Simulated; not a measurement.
# SrAg4Sb2: structure and electronic properties, part 2 of 2

Aim: for SrAg4Sb2, relax cell and atoms and see whether it has a gap, which orbitals make up the states near it and how charge is shared.

DFT LDA, scalar-relativistic, plane waves, PAW. Earlier steps stand in the parts before.

## Step 4: Bands, states and charges

The input, input.yaml:

```yaml
crystal:
  lattice:
    - [2.3105772927, 1.3340124219, 8.1756874729]
    - [-2.3105772927, 1.3340124219, 8.1756874729]
    - [0.0, -2.6680248438, 8.1756874729]
  atoms:
    - { symbol: Sr, position: [0.0, 0.0, 0.0] }
    - { symbol: Ag, position: [0.1429434025, 0.1429434025, 0.1429434025] }
    - { symbol: Ag, position: [0.8570565975, 0.8570565975, 0.8570565975] }
    - { symbol: Ag, position: [0.4375099859, 0.4375099859, 0.4375099859] }
    - { symbol: Ag, position: [0.5624900141, 0.5624900141, 0.5624900141] }
    - { symbol: Sb, position: [0.2560292618, 0.2560292618, 0.2560292618] }
    - { symbol: Sb, position: [0.7439707382, 0.7439707382, 0.7439707382] }
basis:
  ecutwfc: 420
kpoints:
  mp_grid: { grid: [9, 9, 9] }
  band_path:
    path:
      - [[0.0, 0.0, 0.0], [0.5, 0.5, 0.5], [0.81558409, 0.18441591, 0.5]]
      - [[0.5, -0.18441591, 0.18441591], [0.5, 0.0, 0.0], [0.0, 0.0, 0.0], [0.34220796, -0.34220796, 0.0]]
      - [[0.65779204, 0.0, 0.34220796], [0.5, 0.0, 0.5], [0.0, 0.0, 0.0]]
    npoints: 14
hamiltonian:
  xc: lda
scf:
  occupations: { method: gaussian, width: 0.1 }
  n_extra_bands: 17
output:
  forces: true
  stress: true
  eigenvalues: true
  populations: true
  dos: { projected: true, de: 0.02, nscf_kmesh: { grid: [14, 14, 14] } }
  bader: true
  write_density: true
  write_potential: true
  elf: true
  volumetric_format: npy
```

Command:

```console
dft run input.yaml --threads 2 --pin off --max-ram 5120MiB --backend cpu --events-out ev --progress --plain --runs-dir out
```

Output:

```text
Warning: RAYON_NUM_THREADS=2 ignored (pool sized by the plan → 2); use --threads N
basis.fft_grid_basis auto: the FFT boxes are laid along the combinations [[1, -1, 0], [0, 1, 0], [0, -1, 1]] of the cell's own vectors, 4.621, 8.600 and 4.621 Å long. The dense box has 32×60×32 points. Along the cell's own vectors, as sized, it would have 60×60×60, 3.52 times as many. Of the 12 symmetry operations that the crystal satisfies within crystal.symmetry.tolerance (time reversal apart; of a slab, those that keep its plane) the dense box along the cell's own vectors carries 12, and the one as laid loses 8 of those. basis.fft_grid_basis: typed keeps the cell's own vectors: state it where this run's energies or levels are differenced outside the engine with another run's, or held beside a run that keeps those vectors. Those combinations have planes normal to reciprocal vector 3, as the cell's own vectors have. Each planar average written beside output.write_density, output.write_potential has a row for each plane of the box: 32. The volumetric files lie along those combinations, not along the cell's own vectors: a cube or XSF file states them, and fields.json those of NumPy files.
scf.n_extra_bands = 17 over 58 filled bands (N_el = 116.0): the run solves 75 bands
Engine: dft, x86_64-unknown-linux-gnu
Pseudopotentials: kind: paw
Pseudopotential: Sr, paw, valence charge 10, recommended cutoff 420 eV (normal), Sr.paw
Pseudopotential: Ag, paw, valence charge 19, recommended cutoff 420 eV (normal), Ag.paw
Pseudopotential: Sb, paw, valence charge 15, recommended cutoff 420 eV (normal), Sb.paw
Functional definition: SPW92
  exchange = slater_x
  correlation = pw_c
Crystal: 7 atoms, lattice volume = 151.201 Å³
Basis set: ecut = 420 eV, 2979 PW (Γ), FFT grids on a1−a2, a2, −a2+a3
Bands: 75, of which v1, the nominal top of the filled ones, is band 58 counted from 1 (57 counted from 0)
Symmetry: 12 space group operations
Space group: R-3m (ITA 166), of the structure as read, at distance tolerance 5.3e-5 Å
k-points: 85 of 729
Non-local potential: Sr, projectors of the file, l = 0: 3, l = 1: 2, l = 2: 2
Non-local potential: Ag, projectors of the file, l = 0: 3, l = 1: 2, l = 2: 2, l = 3: 1
Non-local potential: Sb, projectors of the file, l = 0: 2, l = 1: 2, l = 2: 2, l = 3: 2
PAW form: soft (Blöchl's): semilocal exchange-correlation on the pseudo side does not see the compensation charge
PAW frozen core: Sr, regenerated for the run's functional, and the local potential with it (the file was generated under x = pbe(κ = 0.804, μ = 0.2195149727645171), c = pbe(β = 0.06672455060314922))
PAW frozen core: Ag, regenerated for the run's functional, and the local potential with it (the file was generated under x = pbe(κ = 0.804, μ = 0.2195149727645171), c = pbe(β = 0.06672455060314922))
PAW frozen core: Sb, regenerated for the run's functional, and the local potential with it (the file was generated under x = pbe(κ = 0.804, μ = 0.2195149727645171), c = pbe(β = 0.06672455060314922))
PAW one-centre angular grid: Sr, 110 points (default); XC on 64 Gauss nodes
PAW one-centre angular grid: Ag, 590 points (default); XC on 64 Gauss nodes
PAW one-centre angular grid: Sb, 590 points (default); XC on 64 Gauss nodes
Initial density: superposition of atomic densities (neutral atoms: chi_scale 0, normalization atom), corrected by the library's trained network
Initial wavefunctions: pseudopotential atomic-orbital guess
Functional: x = slater, c = lda
SCF iter   1: F=—  HF=-45950.827079 eV  |F-HF|=—  |Δ(HF+E_count)|=         —  Δρ=9.47e-3  dr2=1.15e-1  ethr=1.77e-3  ⟨swp⟩=7.3  Hψ=27684  notcnv=0  defer=325
preconditioner: auto → Kerker (q_TF=auto, 2.610 Å⁻¹)  [metal: Δε(μ)=0.024 eV  Ē_g=11.098 eV  σ=0.100 eV  W_gap=0.13  n_scr=42 (ndim 8)  ℏωp=23.8 eV  f_vac=0.000  D(μ)=1.18/eV (n_scr^D=2)]
SCF iter   2: F=—  HF=-45950.806109 eV  |F-HF|=—  |Δ(HF+E_count)|=   2.10e-2  Δρ=3.87e-3  dr2=2.37e-2  ethr=9.88e-5  ⟨swp⟩=2.0  Hψ=9151  notcnv=0  defer=403
SCF iter   3: F=—  HF=-45950.802178 eV  |F-HF|=—  |Δ(HF+E_count)|=   3.93e-3  Δρ=1.40e-3  dr2=8.65e-3  ethr=2.04e-5  ⟨swp⟩=1.1  Hψ=5662  notcnv=0  defer=403
SCF iter   4: F=—  HF=-45950.800787 eV  |F-HF|=—  |Δ(HF+E_count)|=   1.39e-3  Δρ=3.65e-4  dr2=1.47e-3  ethr=7.46e-6  ⟨swp⟩=2.0  Hψ=5821  notcnv=0  defer=403
SCF iter   5: F=—  HF=-45950.800550 eV  |F-HF|=—  |Δ(HF+E_count)|=   2.37e-4  Δρ=1.81e-4  dr2=1.03e-4  ethr=1.27e-6  ⟨swp⟩=2.0  Hψ=5977  notcnv=0  defer=403
SCF iter   6: F=—  HF=-45950.800547 eV  |F-HF|=—  |Δ(HF+E_count)|=   3.15e-6  Δρ=6.32e-5  dr2=1.32e-5  ethr=8.89e-8  ⟨swp⟩=2.9  Hψ=8955  notcnv=0  defer=403
SCF iter   7: F=—  HF=-45950.800538 eV  |F-HF|=—  |Δ(HF+E_count)|=   8.30e-6  Δρ=3.95e-5  dr2=2.96e-6  ethr=1.13e-8  ⟨swp⟩=2.0  Hψ=8981  notcnv=0  defer=403
SCF iter   8: F=—  HF=-45950.800538 eV  |F-HF|=—  |Δ(HF+E_count)|=   5.69e-7  Δρ=1.24e-5  dr2=2.61e-7  ethr=2.55e-9  ⟨swp⟩=2.0  Hψ=10110  notcnv=0  defer=403
SCF iter   9: F=-45950.800538 eV  HF=-45950.800538 eV  |F-HF|=8.61e-9  |Δ(HF+E_count)|=   3.51e-8  Δρ=2.84e-6  dr2=1.93e-8  ethr=8.62e-11  ⟨swp⟩=15.9  Hψ=49909  notcnv=0
SCF 1 converged in 9 iterations: F = -45950.800538 eV  dr2 = 1.93e-8
NSCF: frozen V_eff on 101 k-points
NSCF: frozen V_eff on 288 k-points
SCF converged after 9 iterations
Free energy (F): -45950.800538 eV
Harris-Foulkes:  -45950.800538 eV  (|F-HF|=8.61e-9)
Internal energy: -45950.794807 eV  (E = F + TS)
E sigma→0 (E₀):  -45950.797673 eV
Entropy (-TS):   -0.005730 eV (-0.819 meV/atom)
Fermi energy:    13.826929 eV
--- Per-component energies (eV) ---
  E_band       = -1495.460699
  E_kinetic    = 2780.103639
  E_local      = -17485.176732  (includes V_loc(G=0)·N_el)
  E_nonlocal   = 1287.270780
  E_hartree    = 7957.629268
  E_xc         = -1185.831902
  E_vxc        = -1299.999002  (∫ρ·V_xc dr)
  E_paw        = -26535.192433  (= ΣΔE_a)
  E_vpaw       = -2692.918049  (= ΣTr[D̂ρ^β])
  E_aug_tail   = 0.001017  (compensation charges beyond the density's cutoff)
  E_ewald      = -12773.909457
  E_core_change = 4.311012  (= ΣΔE_core)
  E_smearing   = -0.005730  (= −TS)
  E_closure    = 0.000000  (closes the sum)
  Σ components = -45950.800538   (vs F -45950.800538, Δ=0.00e0)
--- Forces (eV/Å), atoms counted from 1 ---
  atom   1  Sr     0.00000000     0.00000000    -0.00000000
  atom   2  Ag     0.00000000    -0.00000000    -0.00297155
  atom   3  Ag     0.00000000     0.00000000     0.00297155
  atom   4  Ag    -0.00000000    -0.00000000     0.00052865
  atom   5  Ag     0.00000000     0.00000000    -0.00052865
  atom   6  Sb    -0.00000000     0.00000000     0.00011866
  atom   7  Sb     0.00000000    -0.00000000    -0.00011866
  max |Σ_I F_I| component: 8.10e-18 eV/Å
--- Stress (GPa, compression-positive) ---
        0.003106      -0.000000      -0.000000
       -0.000000       0.003106      -0.000000
       -0.000000      -0.000000       0.030268
  P = ⅓ Tr σ = 0.0122 GPa (0.122 kbar)
--- Band table (eV; the first three rows and the last of 85) ---
  k-point 0: bands = ["-78.4913", "-78.4901", "-78.3455", "-78.3378", "-42.0738", "-42.0738", "-42.0719", "-42.0719", "-41.9972", "-41.9770", "-41.9351", "-41.9244", "-41.8967", "-41.8967", "-41.8524", "-41.8524", "-21.5010", "-14.9421", "-14.9421", "-14.9416", "-14.9416", "-14.9411", "-14.9407", "-14.9226", "-14.9226", "-14.9220", "-14.9220", "-3.6775", "-3.5658", "-3.5658", "2.7904", "3.6077", "7.4850", "7.4850", "7.9198", "7.9249", "7.9249", "8.0468", "8.0468", "8.1987", "8.1987", "8.3346", "8.4723", "9.1147", "9.1147", "9.3891", "9.4028", "9.5398", "9.5398", "9.7205", "9.7205", "9.9433", "9.9433", "13.0098", "13.4514", "13.4514", "14.1106", "14.5003", "14.5003", "15.0921", "15.2710", "16.2561", "16.2561", "17.6058", "17.6058", "18.1349", "18.1691", "18.1691", "18.3063", "18.8366", "18.8366", "19.2734", "21.6307", "22.9925", "22.9925"]
  k-point 1: bands = ["-78.4912", "-78.4901", "-78.3453", "-78.3380", "-42.0743", "-42.0739", "-42.0718", "-42.0715", "-41.9975", "-41.9774", "-41.9348", "-41.9256", "-41.8967", "-41.8944", "-41.8534", "-41.8520", "-21.5005", "-14.9422", "-14.9421", "-14.9418", "-14.9416", "-14.9410", "-14.9406", "-14.9226", "-14.9225", "-14.9221", "-14.9219", "-3.6726", "-3.5808", "-3.5687", "2.8858", "3.6364", "7.4278", "7.5345", "7.7102", "7.8942", "7.9447", "8.0873", "8.1729", "8.2924", "8.3504", "8.3821", "8.4613", "9.0919", "9.1437", "9.3614", "9.4158", "9.5168", "9.5490", "9.7009", "9.7417", "9.8349", "9.8994", "12.3913", "13.1830", "13.3383", "13.7241", "14.0559", "14.8842", "15.2157", "15.3283", "16.4240", "16.7080", "16.7220", "17.3658", "18.3928", "18.4588", "18.8219", "18.8463", "19.0157", "19.2539", "19.6890", "21.3131", "22.2105", "22.8179"]
  k-point 2: bands = ["-78.4912", "-78.4900", "-78.3448", "-78.3387", "-42.0754", "-42.0736", "-42.0718", "-42.0711", "-41.9986", "-41.9781", "-41.9342", "-41.9276", "-41.8966", "-41.8892", "-41.8561", "-41.8509", "-21.4994", "-14.9426", "-14.9422", "-14.9421", "-14.9414", "-14.9405", "-14.9402", "-14.9227", "-14.9222", "-14.9222", "-14.9216", "-3.6602", "-3.6180", "-3.5760", "3.1416", "3.7151", "7.3322", "7.5679", "7.6730", "7.8593", "7.8743", "8.1833", "8.2618", "8.3854", "8.4507", "8.4763", "8.7634", "9.0467", "9.2080", "9.2612", "9.3342", "9.4639", "9.6183", "9.6627", "9.6818", "9.7758", "9.8648", "11.6004", "12.0098", "12.8005", "13.2194", "13.5981", "14.9128", "15.2079", "15.6503", "16.6938", "16.9373", "17.1801", "17.7652", "17.9628", "19.0275", "19.1301", "19.3244", "19.8080", "19.9989", "20.5057", "21.0474", "22.0595", "22.2379"]
  k-point 84: bands = ["-78.4912", "-78.4901", "-78.3453", "-78.3380", "-42.0743", "-42.0739", "-42.0718", "-42.0715", "-41.9975", "-41.9774", "-41.9348", "-41.9256", "-41.8967", "-41.8944", "-41.8534", "-41.8520", "-21.5005", "-14.9422", "-14.9421", "-14.9418", "-14.9415", "-14.9411", "-14.9404", "-14.9227", "-14.9226", "-14.9219", "-14.9217", "-3.6744", "-3.5808", "-3.5687", "3.1692", "3.3050", "7.3953", "7.5068", "7.7702", "7.9139", "7.9965", "8.0521", "8.0960", "8.1845", "8.2889", "8.3602", "8.9087", "9.1244", "9.1473", "9.1803", "9.4843", "9.4974", "9.6889", "9.7011", "9.8151", "9.8602", "9.8937", "11.9572", "12.9077", "13.3304", "13.3792", "13.9830", "15.1063", "15.3711", "16.0361", "16.4641", "16.7350", "17.1726", "17.1769", "17.9391", "18.4797", "18.7950", "18.9506", "19.2723", "19.6258", "20.6028", "20.7749", "21.2350", "21.2379"]
--- Löwdin populations: 7 sites ---
  site symbol       q [e]
     0     Sr      8.4446
     1     Ag     18.6351
     2     Ag     18.6351
     3     Ag     18.6337
     4     Ag     18.6337
     5     Sb     16.0308
     6     Sb     16.0308
  spilling = 0.008244 (of n_electrons = 116.000000)
--- Bader charges: 7 sites ---
  site symbol  charge [e]  shift [e]
     0     Sr      1.2639     0.0000
     1     Ag     -0.0653     0.0000
     2     Ag     -0.0653     0.0000
     3     Ag     -0.2040     0.0001
     4     Ag     -0.2039     0.0001
     5     Sb     -0.3627     0.0001
     6     Sb     -0.3626     0.0001
  estimated error of the sums over rays = 8.9e-4 e
```

Wall time 3.4 min (2 threads of AMD EPYC (Zen 3), shared host); peak memory 1.8 GiB.

By site:

```csv
atom,Löwdin electrons,Bader charge (e),Bader volume (Å³)
Sr1,8.44,+1.26,19.8
Ag2,18.64,-0.07,17.9
Ag3,18.64,-0.07,17.9
Ag4,18.63,-0.20,19.9
Ag5,18.63,-0.20,19.9
Sb6,16.03,-0.36,27.9
Sb7,16.03,-0.36,27.9
```

The Löwdin counts miss 0.96 of the 116 electrons, which the atomic orbitals do not span, so they are no charges.

From bands.tsv, the levels nearest the Fermi level at the path's corners, in eV from the Fermi level:

| point | band 55 | band 56 | band 57 | band 58 | band 59 | band 60 | band 61 | band 62 |
| --- | --- | --- | --- | --- | --- | --- | --- | --- |
| Γ | -0.38 | -0.38 | 0.28 | 0.67 | 0.67 | 1.26 | 1.44 | 2.43 |
| T | -0.32 | -0.32 | 0.58 | 0.58 | 0.60 | 1.09 | 2.43 | 2.43 |
| H2 | -3.04 | -2.67 | -1.54 | -1.47 | 0.03 | 1.95 | 2.87 | 3.52 |
| H0 | -3.04 | -2.67 | -1.54 | -1.47 | 0.03 | 1.95 | 2.87 | 3.52 |
| L | -2.53 | -2.47 | -2.38 | -0.53 | 1.07 | 1.58 | 1.99 | 2.72 |
| Γ | -0.38 | -0.38 | 0.28 | 0.67 | 0.67 | 1.26 | 1.44 | 2.43 |
| S0 | -3.14 | -2.68 | -1.63 | -1.43 | 0.07 | 2.10 | 2.76 | 3.51 |
| S2 | -3.14 | -2.68 | -1.63 | -1.43 | 0.07 | 2.10 | 2.76 | 3.51 |
| F | -2.34 | -2.10 | -1.71 | -0.81 | -0.47 | 1.25 | 1.38 | 3.94 |
| Γ | -0.38 | -0.38 | 0.28 | 0.67 | 0.67 | 1.26 | 1.44 | 2.43 |

Counts of states by energy window (eV from the Fermi level), total and by projection:

```csv
from,to,total,Ag 5s,Ag 4d,Sb 5p
-8,-7,0.00,0.00,0.00,0.00
-7,-6,5.60,0.76,3.91,0.78
-6,-5,16.22,0.40,14.43,1.02
-5,-4,17.12,0.28,15.70,0.82
-4,-3,4.22,0.32,2.92,0.74
-3,-2,3.24,0.41,0.96,1.56
-2,-1,3.47,0.26,0.70,2.11
-1,0,2.10,0.10,0.36,1.32
0,1,1.17,0.19,0.07,0.35
1,2,3.07,1.05,0.17,0.63
2,3,3.18,0.93,0.11,0.49
3,4,4.42,0.83,0.08,0.46
4,5,4.81,0.54,0.05,0.31
5,6,4.28,0.32,0.04,0.26
```

Below -8 eV lie 64 or so more states.

Axes a, b and c in the maps are those of this run's conventional cell (a, b, c = 4.621, 4.621, 24.527 Å).

Density in a lattice plane of the grid's cell (edges 4.62 and 24.53 Å, at 0.000 of the third edge), which holds Sr and Ag and Sb.

Ten even steps from ' ' (0.04 e/Å³) to '@' (19.29 e/Å³):
```
            
            
@@..      ..
            
@@          
            
            
            
##          
            
##          
            
            
            
@@          
            
@@..      ..
            
            
            
```
Columns run along the first of these edges and rows up along the second, over one cell in 6 and 20 even steps from the bottom left corner. Atoms in the plane (fractional): Sr at (0.00, 0.00), Ag at (0.00, 0.14), Ag at (0.00, 0.86), Ag at (0.00, 0.44), Ag at (0.00, 0.56), Sb at (0.00, 0.26), Sb at (0.00, 0.74).

ELF in the same plane.

Ten even steps from ' ' (0.00) to '@' (0.85):
```
--  ==**==  
--::------::
@@==......==
----::..::--
  --==::==--
++##..  ..##
..    ..    
==::==**++::
%%==::::::==
............
%%==::::::==
==::++**==::
..    ..    
++##..  ..##
  --==::==--
----::..::--
@@==......==
--::------::
--  ==**==  
  @@  ..  @@
```
Columns run along the first of these edges and rows up along the second, over one cell in 6 and 20 even steps from the bottom left corner. Atoms in the plane (fractional): Sr at (0.00, 0.00), Ag at (0.00, 0.14), Ag at (0.00, 0.86), Ag at (0.00, 0.44), Ag at (0.00, 0.56), Sb at (0.00, 0.26), Sb at (0.00, 0.74).

Both are smooth fields of the valence electrons: close to the nuclei they are not physical.

The highest ELF values outside the cores: 0.68 beside Sb, off the lines to its neighbours, 1.4 Å from Sb.

## Step 5: Summary of results

The summary covers parts 1 to 2. Changes of volume or cell count from the first structure of part 1.

```
                                                               quantity                                                                        value
                                            relaxed cell (conventional)  a = 4.621 Å, b = 4.621 Å, c = 24.527 Å, α = 90.00°, β = 90.00°, γ = 120.00°
                                                   space group (0.01 Å)                                                               R-3m (No. 166)
                                                                 volume                                                                21.60 Å³/atom
formation energy (elements from runs with the same settings, not shown)                                                                -0.32 eV/atom
                                                                    gap                                                                 none (metal)
                                              states at the Fermi level                                                         1.24 per eV per cell
                                                          Bader charges                                      Sr +1.26, Ag -0.20 to -0.07, Sb -0.36 e
```

The relaxed volume is 6.9 % smaller than at the start. LDA usually gives cells that are too small. Against the measured lattice constant a of SrAg4Sb2, 4.7404 Å (quoted in “Fermiology and transport properties of the proposed topological crystalline insulator SrAg4Sb2”, 2024, arxiv:2404.14561), the calculated 4.621 Å is off by -2.5 %. Measured lattice constant c of SrAg4Sb2: 25.029 Å (quoted in “Fermiology and transport properties of the proposed topological crystalline insulator SrAg4Sb2”, 2024, arxiv:2404.14561). This calculation gives 24.527 Å (-2.0 %). That is the cell relaxed with LDA, without thermal expansion or zero-point motion. It comes out metallic. Bader charges reach 1.3 e, so charge transfer in this metal is strong. These runs have no spin-orbit coupling; with Sb it would split and shift bands.
